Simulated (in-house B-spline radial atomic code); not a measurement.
# Es²⁺: excited configurations

Wanted: excitation energies of Es²⁺ as differences of total energies (ΔSCF).

Program: in-house B-spline radial atomic code version 1. Level of theory: Dirac-Hartree-Fock, average of configuration, Fermi nucleus, basis-set limit. These are calculated values, not measurements, unless marked.

## (1) The system

| Property | Result |
| --- | --- |
| element | einsteinium (Z = 99) |
| charge | +2 |
| electrons | 97 |
| configuration | [Rn] 5f11 |
| Hamiltonian | Dirac-Coulomb |
| nucleus | Fermi, rms radius 5.850 fm |

The outer shells:

[Rn] 5f11
```
[Rn] core
5f [↑↓][↑↓][↑↓][↑↓][↑ ][↑ ][↑ ]
```

The boxes draw the filling by Hund's rule, which heavy ions in jj coupling don't follow; these runs average over all states of the configuration.

The run's settings:

```ini
Z = 99
electrons = 97.0
configuration = [Rn] 5f11
hamiltonian = dirac
method = hf
spin_polarised = False
nucleus = fermi
rms_radius = 5.850476623640732
mass_number = 252
atomic_mass = 252.082979173
speed_of_light = 137.035999084
```

This reference run was done before. Its total energy is -33952.154663 hartree, and its levels are (the highest eight at most):

```tsv
orbital	occupation	energy (eV)	<r> (bohr)
5p3/2	4	-296.56	0.6792
5d3/2	4	-174.10	0.7474
5d5/2	6	-160.09	0.7751
6s1/2	2	-83.539	1.302
6p1/2	2	-56.954	1.435
6p3/2	4	-41.552	1.697
5f5/2	4.71429	-26.961	1.104
5f7/2	6.28571	-25.024	1.145
```

## (2) [Xe] 4f14 5d9 5f11 6s2 6p6 10s1

Settings: those of step 1 with these lines changed.

```diff
@@ -2,3 +2,3 @@
 electrons = 97.0
-configuration = [Rn] 5f11
+configuration = [Xe] 4f14 5d9 5f11 6s2 6p6 10s1
 hamiltonian = dirac
```

From the run's result record (rounded, not every field):

```text
{
  "status": "converged",
  "iterations": 11,
  "energy [hartree]": {"total": -33946.4450994, "kinetic": 43353.2883482, "nuclear": -89197.5072129, "coulomb": 12427.8973482, "exact_exchange": -530.123582927},
  "breit [hartree]": {"gaunt": 55.09315, "retardation": -5.752691, "frequency_dependence": -1.43636},
  "qed [hartree]": {"self_energy": 46.99517, "uehling": -13.21093, "wichmann_kroll": 0.7599386},
  "recoil [hartree]": 0.04031675,
  "total_with_corrections [hartree]": -33863.9565083,
  "orbitals [hartree, bohr; first row names the columns]": [
    ["name", "occ", "eps", "<r>"],
    ["1s1/2", 2.0, -5126.6249, 0.012201],
    ["2s1/2", 2.0, -993.68617, 0.050297],
    ["2p1/2", 2.0, -959.88891, 0.040309],
    ["2p3/2", 4.0, -755.75583, 0.051504],
    ["3s1/2", 2.0, -260.85361, 0.13137],
    ["3p1/2", 2.0, -245.40184, 0.12294],
    ["3p3/2", 4.0, -197.03097, 0.1429],
    ["3d3/2", 4.0, -173.13392, 0.12287],
    ["3d5/2", 6.0, -163.83164, 0.12863],
    ["4s1/2", 2.0, -71.858034, 0.28371],
    ["4p1/2", 2.0, -64.677395, 0.28098],
    ["4p3/2", 4.0, -51.455648, 0.31808],
    ["4d3/2", 4.0, -40.141306, 0.31262],
    ["4d5/2", 6.0, -37.766457, 0.32352],
    ["5s1/2", 2.0, -17.894573, 0.58157],
    ["5p1/2", 2.0, -14.858907, 0.60006],
    ["5p3/2", 4.0, -11.479717, 0.67708],
    ["4f5/2", 6.0, -22.866339, 0.30686],
    ["4f7/2", 8.0, -22.218882, 0.31207],
    ["5d3/2", 3.6, -7.0057277, 0.74302],
    ["5d5/2", 5.4, -6.4885702, 0.76995],
    ["5f5/2", 4.7143, -1.5188485, 1.0513],
    ["5f7/2", 6.2857, -1.4434344, 1.0812],
    ["6s1/2", 2.0, -3.5605976, 1.2794],
    ["6p1/2", 2.0, -2.5532868, 1.3992],
    ["6p3/2", 4.0, -1.9476933, 1.6339],
    ["10s1/2", 1.0, -0.14475017, 15.627]
  ],
  "sum_r [bohr^k]": {"-1": 901.254, "1": 63.86244, "2": 320.3005},
  "energy_minus_base [hartree]": 5.7095639,
  "energy_minus_base_with_corrections [hartree]": 5.70471821
}
```

Wall time 3.2 s (1 thread, shared host).

energy_minus_base is the energy less that of the reference run.

## (3) Run with [Xe] 4f14 5d10 5f11 6s2 6p5 9p1

Settings: those of step 2 with these lines changed.

```diff
@@ -2,3 +2,3 @@
 electrons = 97.0
-configuration = [Xe] 4f14 5d9 5f11 6s2 6p6 10s1
+configuration = [Xe] 4f14 5d10 5f11 6s2 6p5 9p1
 hamiltonian = dirac
```

Result record:

```text
{
  "status": "converged",
  "iterations": 11,
  "energy [hartree]": {"total": -33950.6609265, "kinetic": 43356.3563704, "nuclear": -89228.3963035, "coulomb": 12452.5553421, "exact_exchange": -531.176335517},
  "breit [hartree]": {"gaunt": 55.09516, "retardation": -5.753199, "frequency_dependence": -1.435869},
  "qed [hartree]": {"self_energy": 46.99218, "uehling": -13.21023, "wichmann_kroll": 0.7598955},
  "recoil [hartree]": 0.04030509,
  "total_with_corrections [hartree]": -33868.1726861,
  "orbitals [hartree, bohr; first row names the columns]": [
    ["name", "occ", "eps", "<r>"],
    ["1s1/2", 2.0, -5126.2987, 0.012201],
    ["2s1/2", 2.0, -993.35034, 0.050298],
    ["2p1/2", 2.0, -959.55237, 0.04031],
    ["2p3/2", 4.0, -755.42074, 0.051505],
    ["3s1/2", 2.0, -260.54349, 0.13138],
    ["3p1/2", 2.0, -245.08888, 0.12295],
    ["3p3/2", 4.0, -196.72247, 0.1429],
    ["3d3/2", 4.0, -172.82291, 0.12287],
    ["3d5/2", 6.0, -163.52181, 0.12863],
    ["4s1/2", 2.0, -71.565628, 0.28373],
    ["4p1/2", 2.0, -64.385611, 0.281],
    ["4p3/2", 4.0, -51.16568, 0.31813],
    ["4d3/2", 4.0, -39.857701, 0.31237],
    ["4d5/2", 6.0, -37.483447, 0.32324],
    ["5s1/2", 2.0, -17.664056, 0.5829],
    ["5p1/2", 2.0, -14.647518, 0.60216],
    ["5p3/2", 4.0, -11.291911, 0.68011],
    ["4f5/2", 6.0, -22.577033, 0.30701],
    ["4f7/2", 8.0, -21.929736, 0.31223],
    ["5d3/2", 4.0, -6.794587, 0.74703],
    ["5d5/2", 6.0, -6.2826252, 0.77482],
    ["5f5/2", 4.7143, -1.3829163, 1.081],
    ["5f7/2", 6.2857, -1.3130983, 1.1141],
    ["6s1/2", 2.0, -3.4160524, 1.2899],
    ["6p1/2", 1.6667, -2.4593673, 1.4161],
    ["6p3/2", 3.3333, -1.8822622, 1.6551],
    ["9p1/2", 0.33333, -0.18622591, 11.879],
    ["9p3/2", 0.66667, -0.17532665, 12.639]
  ],
  "sum_r [bohr^k]": {"-1": 901.566, "1": 60.3558, "2": 219.1242},
  "energy_minus_base [hartree]": 1.49373677,
  "energy_minus_base_with_corrections [hartree]": 1.48854037
}
```

Run time: 3.6 s. Hardware: 1 thread, shared host.

Radial density 4πr²n(r) and radial functions P(r) = rR(r):

```tsv
r (bohr)	4πr²n	5f7/2	6p3/2	9p3/2
0.00213	79.09	0.0000	0.0062	0.0009
0.00359	122.3	0.0000	0.0151	0.0021
0.00606	156.5	0.0000	0.0354	0.0050
0.0102	154.5	0.0002	0.0750	0.0106
0.0173	139.6	0.0013	0.1353	0.0191
0.0291	180.4	0.0078	0.1712	0.0242
0.0492	179.6	0.0399	0.0656	0.0092
0.0829	172.9	0.1549	-0.1881	-0.0266
0.140	160.4	0.3995	-0.1124	-0.0157
0.236	140.3	0.5054	0.3217	0.0454
0.399	72.92	-0.0797	-0.1672	-0.0249
0.673	47.28	-0.9134	-0.3412	-0.0431
1.14	19.97	-0.8973	0.7296	0.1049
1.92	4.840	-0.4049	0.7554	0.0010
3.23	0.2304	-0.0874	0.1751	-0.1959
5.45	0.03208	-0.0051	0.0063	0.1512
9.21	0.005785	0.0000	0.0000	-0.0186
15.5	0.08938	0.0000	-0.0001	-0.3113
26.2	0.0001890	0.0000	0.0000	-0.0155
44.2	3.589e-11	0.0000	0.0000	0.0000
```

On the record's full grid the radial density has clear maxima near r = 0.0079, 0.038, 0.11, 0.24, 7.1, 12 bohr.

## (4) [Rn] 5f10 9f1

Settings: those of step 3 with these lines changed.

```diff
@@ -2,3 +2,3 @@
 electrons = 97.0
-configuration = [Xe] 4f14 5d10 5f11 6s2 6p5 9p1
+configuration = [Rn] 5f10 9f1
 hamiltonian = dirac
```

Result record:

```text
{
  "status": "converged",
  "iterations": 11,
  "energy [hartree]": {"total": -33951.4198415, "kinetic": 43358.3429982, "nuclear": -89217.357591, "coulomb": 12438.7149306, "exact_exchange": -531.120179214},
  "breit [hartree]": {"gaunt": 55.10533, "retardation": -5.754664, "frequency_dependence": -1.43633},
  "qed [hartree]": {"self_energy": 46.99414, "uehling": -13.21052, "wichmann_kroll": 0.7599156},
  "recoil [hartree]": 0.04030844,
  "total_with_corrections [hartree]": -33868.9216572,
  "orbitals [hartree, bohr; first row names the columns]": [
    ["name", "occ", "eps", "<r>"],
    ["1s1/2", 2.0, -5126.4183, 0.012201],
    ["2s1/2", 2.0, -993.49284, 0.050298],
    ["2p1/2", 2.0, -959.69093, 0.04031],
    ["2p3/2", 4.0, -755.56444, 0.051505],
    ["3s1/2", 2.0, -260.70573, 0.13138],
    ["3p1/2", 2.0, -245.25038, 0.12295],
    ["3p3/2", 4.0, -196.88515, 0.1429],
    ["3d3/2", 4.0, -172.98221, 0.12287],
    ["3d5/2", 6.0, -163.68208, 0.12863],
    ["4s1/2", 2.0, -71.728706, 0.28372],
    ["4p1/2", 2.0, -64.54915, 0.28099],
    ["4p3/2", 4.0, -51.328195, 0.31812],
    ["4d3/2", 4.0, -40.018355, 0.31236],
    ["4d5/2", 6.0, -37.644039, 0.32323],
    ["5s1/2", 2.0, -17.824664, 0.58244],
    ["5p1/2", 2.0, -14.804894, 0.60113],
    ["5p3/2", 4.0, -11.441368, 0.6784],
    ["4f5/2", 6.0, -22.735978, 0.30702],
    ["4f7/2", 8.0, -22.088848, 0.31222],
    ["5d3/2", 4.0, -6.9262285, 0.74548],
    ["5d5/2", 6.0, -6.4113102, 0.77279],
    ["6s1/2", 2.0, -3.5550257, 1.2845],
    ["6p1/2", 2.0, -2.5534139, 1.4056],
    ["6p3/2", 4.0, -1.9554325, 1.6413],
    ["5f5/2", 4.2857, -1.504221, 1.0625],
    ["5f7/2", 5.7143, -1.4319538, 1.0931],
    ["9f5/2", 0.42857, -0.091113251, 22.721],
    ["9f7/2", 0.57143, -0.090974283, 22.763]
  ],
  "sum_r [bohr^k]": {"-1": 901.4545, "1": 70.8757, "2": 631.9002},
  "energy_minus_base [hartree]": 0.734821846,
  "energy_minus_base_with_corrections [hartree]": 0.739569352
}
```

Wall time 6.4 s (1 thread, shared host).

## (5) [Rn] 5f10 8f1

Settings: those of step 4 with these lines changed.

```diff
@@ -2,3 +2,3 @@
 electrons = 97.0
-configuration = [Rn] 5f10 9f1
+configuration = [Rn] 5f10 8f1
 hamiltonian = dirac
```

Result record:

```text
{
  "status": "converged",
  "iterations": 11,
  "energy [hartree]": {"total": -33951.452608, "kinetic": 43358.3748049, "nuclear": -89219.4934079, "coulomb": 12440.7866383, "exact_exchange": -531.120643292},
  "breit [hartree]": {"gaunt": 55.10533, "retardation": -5.754663, "frequency_dependence": -1.436329},
  "qed [hartree]": {"self_energy": 46.99414, "uehling": -13.21052, "wichmann_kroll": 0.7599156},
  "recoil [hartree]": 0.0403085,
  "total_with_corrections [hartree]": -33868.9544313,
  "orbitals [hartree, bohr; first row names the columns]": [
    ["name", "occ", "eps", "<r>"],
    ["1s1/2", 2.0, -5126.3967, 0.012201],
    ["2s1/2", 2.0, -993.47124, 0.050298],
    ["2p1/2", 2.0, -959.66933, 0.04031],
    ["2p3/2", 4.0, -755.54283, 0.051505],
    ["3s1/2", 2.0, -260.68412, 0.13138],
    ["3p1/2", 2.0, -245.22877, 0.12295],
    ["3p3/2", 4.0, -196.86353, 0.1429],
    ["3d3/2", 4.0, -172.96059, 0.12287],
    ["3d5/2", 6.0, -163.66046, 0.12863],
    ["4s1/2", 2.0, -71.707095, 0.28372],
    ["4p1/2", 2.0, -64.52754, 0.28099],
    ["4p3/2", 4.0, -51.306587, 0.31812],
    ["4d3/2", 4.0, -39.996748, 0.31236],
    ["4d5/2", 6.0, -37.622432, 0.32323],
    ["5s1/2", 2.0, -17.803074, 0.58244],
    ["5p1/2", 2.0, -14.783311, 0.60113],
    ["5p3/2", 4.0, -11.419795, 0.6784],
    ["4f5/2", 6.0, -22.714372, 0.30702],
    ["4f7/2", 8.0, -22.067243, 0.31222],
    ["5d3/2", 4.0, -6.9046737, 0.74548],
    ["5d5/2", 6.0, -6.3897605, 0.77279],
    ["6s1/2", 2.0, -3.5335208, 1.2845],
    ["6p1/2", 2.0, -2.5319431, 1.4057],
    ["6p3/2", 4.0, -1.9340098, 1.6415],
    ["5f5/2", 4.2857, -1.4827209, 1.0625],
    ["5f7/2", 5.7143, -1.4104605, 1.0931],
    ["8f5/2", 0.42857, -0.12392236, 16.186],
    ["8f7/2", 0.57143, -0.12371222, 16.221]
  ],
  "sum_r [bohr^k]": {"-1": 901.4761, "1": 64.3378, "2": 345.436},
  "energy_minus_base [hartree]": 0.702055342,
  "energy_minus_base_with_corrections [hartree]": 0.706795176
}
```

It took 6.5 s on 1 thread, shared host.

## (6) Configuration [Xe] 4f13 5d10 5f11 6s2 6p6 7g1

Settings: those of step 5 with these lines changed.

```diff
@@ -2,3 +2,3 @@
 electrons = 97.0
-configuration = [Rn] 5f10 8f1
+configuration = [Xe] 4f13 5d10 5f11 6s2 6p6 7g1
 hamiltonian = dirac
```

Result record:

```text
{
  "status": "converged",
  "iterations": 11,
  "energy [hartree]": {"total": -33931.1474129, "kinetic": 43341.4923183, "nuclear": -89119.7168999, "coulomb": 12375.1879178, "exact_exchange": -528.110749113},
  "breit [hartree]": {"gaunt": 55.10601, "retardation": -5.756336, "frequency_dependence": -1.437305},
  "qed [hartree]": {"self_energy": 47.00223, "uehling": -13.21214, "wichmann_kroll": 0.7600088},
  "recoil [hartree]": 0.04032049,
  "total_with_corrections [hartree]": -33848.6446216,
  "orbitals [hartree, bohr; first row names the columns]": [
    ["name", "occ", "eps", "<r>"],
    ["1s1/2", 2.0, -5127.4318, 0.012201],
    ["2s1/2", 2.0, -994.57512, 0.0503],
    ["2p1/2", 2.0, -960.75684, 0.040312],
    ["2p3/2", 4.0, -756.64981, 0.051508],
    ["3s1/2", 2.0, -261.84901, 0.13136],
    ["3p1/2", 2.0, -246.38908, 0.12294],
    ["3p3/2", 4.0, -198.01466, 0.14287],
    ["3d3/2", 4.0, -174.10914, 0.12284],
    ["3d5/2", 6.0, -164.80936, 0.12859],
    ["4s1/2", 2.0, -72.6015, 0.28306],
    ["4p1/2", 2.0, -65.417162, 0.28025],
    ["4p3/2", 4.0, -52.103535, 0.31703],
    ["4d3/2", 4.0, -40.78418, 0.31096],
    ["4d5/2", 6.0, -38.385889, 0.32169],
    ["5s1/2", 2.0, -18.142716, 0.57827],
    ["5p1/2", 2.0, -15.106555, 0.59621],
    ["5p3/2", 4.0, -11.667823, 0.6724],
    ["4f5/2", 5.5714, -23.595551, 0.30375],
    ["4f7/2", 7.4286, -22.938722, 0.30882],
    ["5d3/2", 4.0, -7.122463, 0.73634],
    ["5d5/2", 6.0, -6.5907136, 0.76319],
    ["5f5/2", 4.7143, -1.58028, 1.0312],
    ["5f7/2", 6.2857, -1.5014725, 1.0606],
    ["6s1/2", 2.0, -3.5820222, 1.2751],
    ["6p1/2", 2.0, -2.5717964, 1.3946],
    ["6p3/2", 4.0, -1.9645529, 1.6302],
    ["7g7/2", 0.44444, -0.091932161, 21.128],
    ["7g9/2", 0.55556, -0.091942404, 21.124]
  ],
  "sum_r [bohr^k]": {"-1": 900.4683, "1": 69.3874, "2": 552.8764},
  "energy_minus_base [hartree]": 21.0072504,
  "energy_minus_base_with_corrections [hartree]": 21.0166049
}
```

It took 7.7 s on 1 thread, shared host.

## (7) [Xe] 4f13 5d10 5f11 6s2 6p6 10g1

Settings: those of step 6 with these lines changed.

```diff
@@ -2,3 +2,3 @@
 electrons = 97.0
-configuration = [Xe] 4f13 5d10 5f11 6s2 6p6 7g1
+configuration = [Xe] 4f13 5d10 5f11 6s2 6p6 10g1
 hamiltonian = dirac
```

Result record:

```text
{
  "status": "converged",
  "iterations": 11,
  "energy [hartree]": {"total": -33931.1005227, "kinetic": 43341.4454242, "nuclear": -89116.6143434, "coulomb": 12372.1791593, "exact_exchange": -528.110762776},
  "breit [hartree]": {"gaunt": 55.10601, "retardation": -5.756336, "frequency_dependence": -1.437305},
  "qed [hartree]": {"self_energy": 47.00223, "uehling": -13.21214, "wichmann_kroll": 0.7600088},
  "recoil [hartree]": 0.04032038,
  "total_with_corrections [hartree]": -33848.5977313,
  "orbitals [hartree, bohr; first row names the columns]": [
    ["name", "occ", "eps", "<r>"],
    ["1s1/2", 2.0, -5127.4632, 0.012201],
    ["2s1/2", 2.0, -994.60646, 0.0503],
    ["2p1/2", 2.0, -960.78817, 0.040312],
    ["2p3/2", 4.0, -756.68115, 0.051508],
    ["3s1/2", 2.0, -261.88035, 0.13136],
    ["3p1/2", 2.0, -246.42042, 0.12294],
    ["3p3/2", 4.0, -198.046, 0.14287],
    ["3d3/2", 4.0, -174.14048, 0.12284],
    ["3d5/2", 6.0, -164.8407, 0.12859],
    ["4s1/2", 2.0, -72.63284, 0.28306],
    ["4p1/2", 2.0, -65.448502, 0.28025],
    ["4p3/2", 4.0, -52.134875, 0.31703],
    ["4d3/2", 4.0, -40.81552, 0.31096],
    ["4d5/2", 6.0, -38.417229, 0.32169],
    ["5s1/2", 2.0, -18.174058, 0.57827],
    ["5p1/2", 2.0, -15.137896, 0.59621],
    ["5p3/2", 4.0, -11.699165, 0.6724],
    ["4f5/2", 5.5714, -23.626891, 0.30375],
    ["4f7/2", 7.4286, -22.970062, 0.30882],
    ["5d3/2", 4.0, -7.1538056, 0.73634],
    ["5d5/2", 6.0, -6.6220567, 0.76319],
    ["5f5/2", 4.7143, -1.6116245, 1.0312],
    ["5f7/2", 6.2857, -1.5328174, 1.0606],
    ["6s1/2", 2.0, -3.6133709, 1.2751],
    ["6p1/2", 2.0, -2.6031444, 1.3946],
    ["6p3/2", 4.0, -1.9958999, 1.6302],
    ["10g7/2", 0.44444, -0.04504496, 46.605],
    ["10g9/2", 0.55556, -0.045049656, 46.598]
  ],
  "sum_r [bohr^k]": {"-1": 900.4369, "1": 94.86252, "2": 2491.991},
  "energy_minus_base [hartree]": 21.0541406,
  "energy_minus_base_with_corrections [hartree]": 21.0634952
}
```

Wall time 12 s (1 thread, shared host).

## (8) All configurations in order

| net move | configuration | energy above the reference (eV) | with Breit, QED, recoil (eV) | largest <r> (bohr) |
| --- | --- | --- | --- | --- |
| 5f → 8f | [Rn] 5f10 8f1 | 19.104 | 19.233 | 16.2 |
| 5f → 9f | [Rn] 5f10 9f1 | 19.996 | 20.125 | 22.8 |
| 6p → 9p | [Xe] 4f14 5d10 5f11 6s2 6p5 9p1 | 40.647 | 40.505 | 12.6 |
| 5d → 10s | [Xe] 4f14 5d9 5f11 6s2 6p6 10s1 | 155.37 | 155.23 | 15.6 |
| 4f → 7g | [Xe] 4f13 5d10 5f11 6s2 6p6 7g1 | 571.64 | 571.89 | 21.1 |
| 4f → 10g | [Xe] 4f13 5d10 5f11 6s2 6p6 10g1 | 572.91 | 573.17 | 46.6 |

Quantum defects of the promoted electron, δ = n − ζ/√(−2ε) with ζ = 3 and ε its orbital energy in hartree:

| promotion | δ |
| --- | --- |
| 5f → 8f | 1.971 |
| 5f → 9f | 1.969 |
| 6p → 9p | 3.985 |
| 5d → 10s | 4.424 |
| 4f → 7g | 0.004 |
| 4f → 10g | 0.005 |

**Reading.** At the bottom stands 5f → 8f (19.104 eV), at the top 4f → 10g (572.91 eV). Koopmans' estimate of the ionisation threshold is 25.024 eV; 4 configurations exceed it by over 2 % and could autoionise. Of those tabulated, the defect is largest for 10s (4.42) and least for 7g (0.00): low angular momentum penetrates the core, high angular momentum stays outside it. Two partly filled shells share a symmetry and can mix in the average, which may lower the energy, for: 5f → 8f; 5f → 9f; 6p → 9p; 4f → 7g; 4f → 10g. These are averages over configurations, without correlation, not spectroscopic levels.
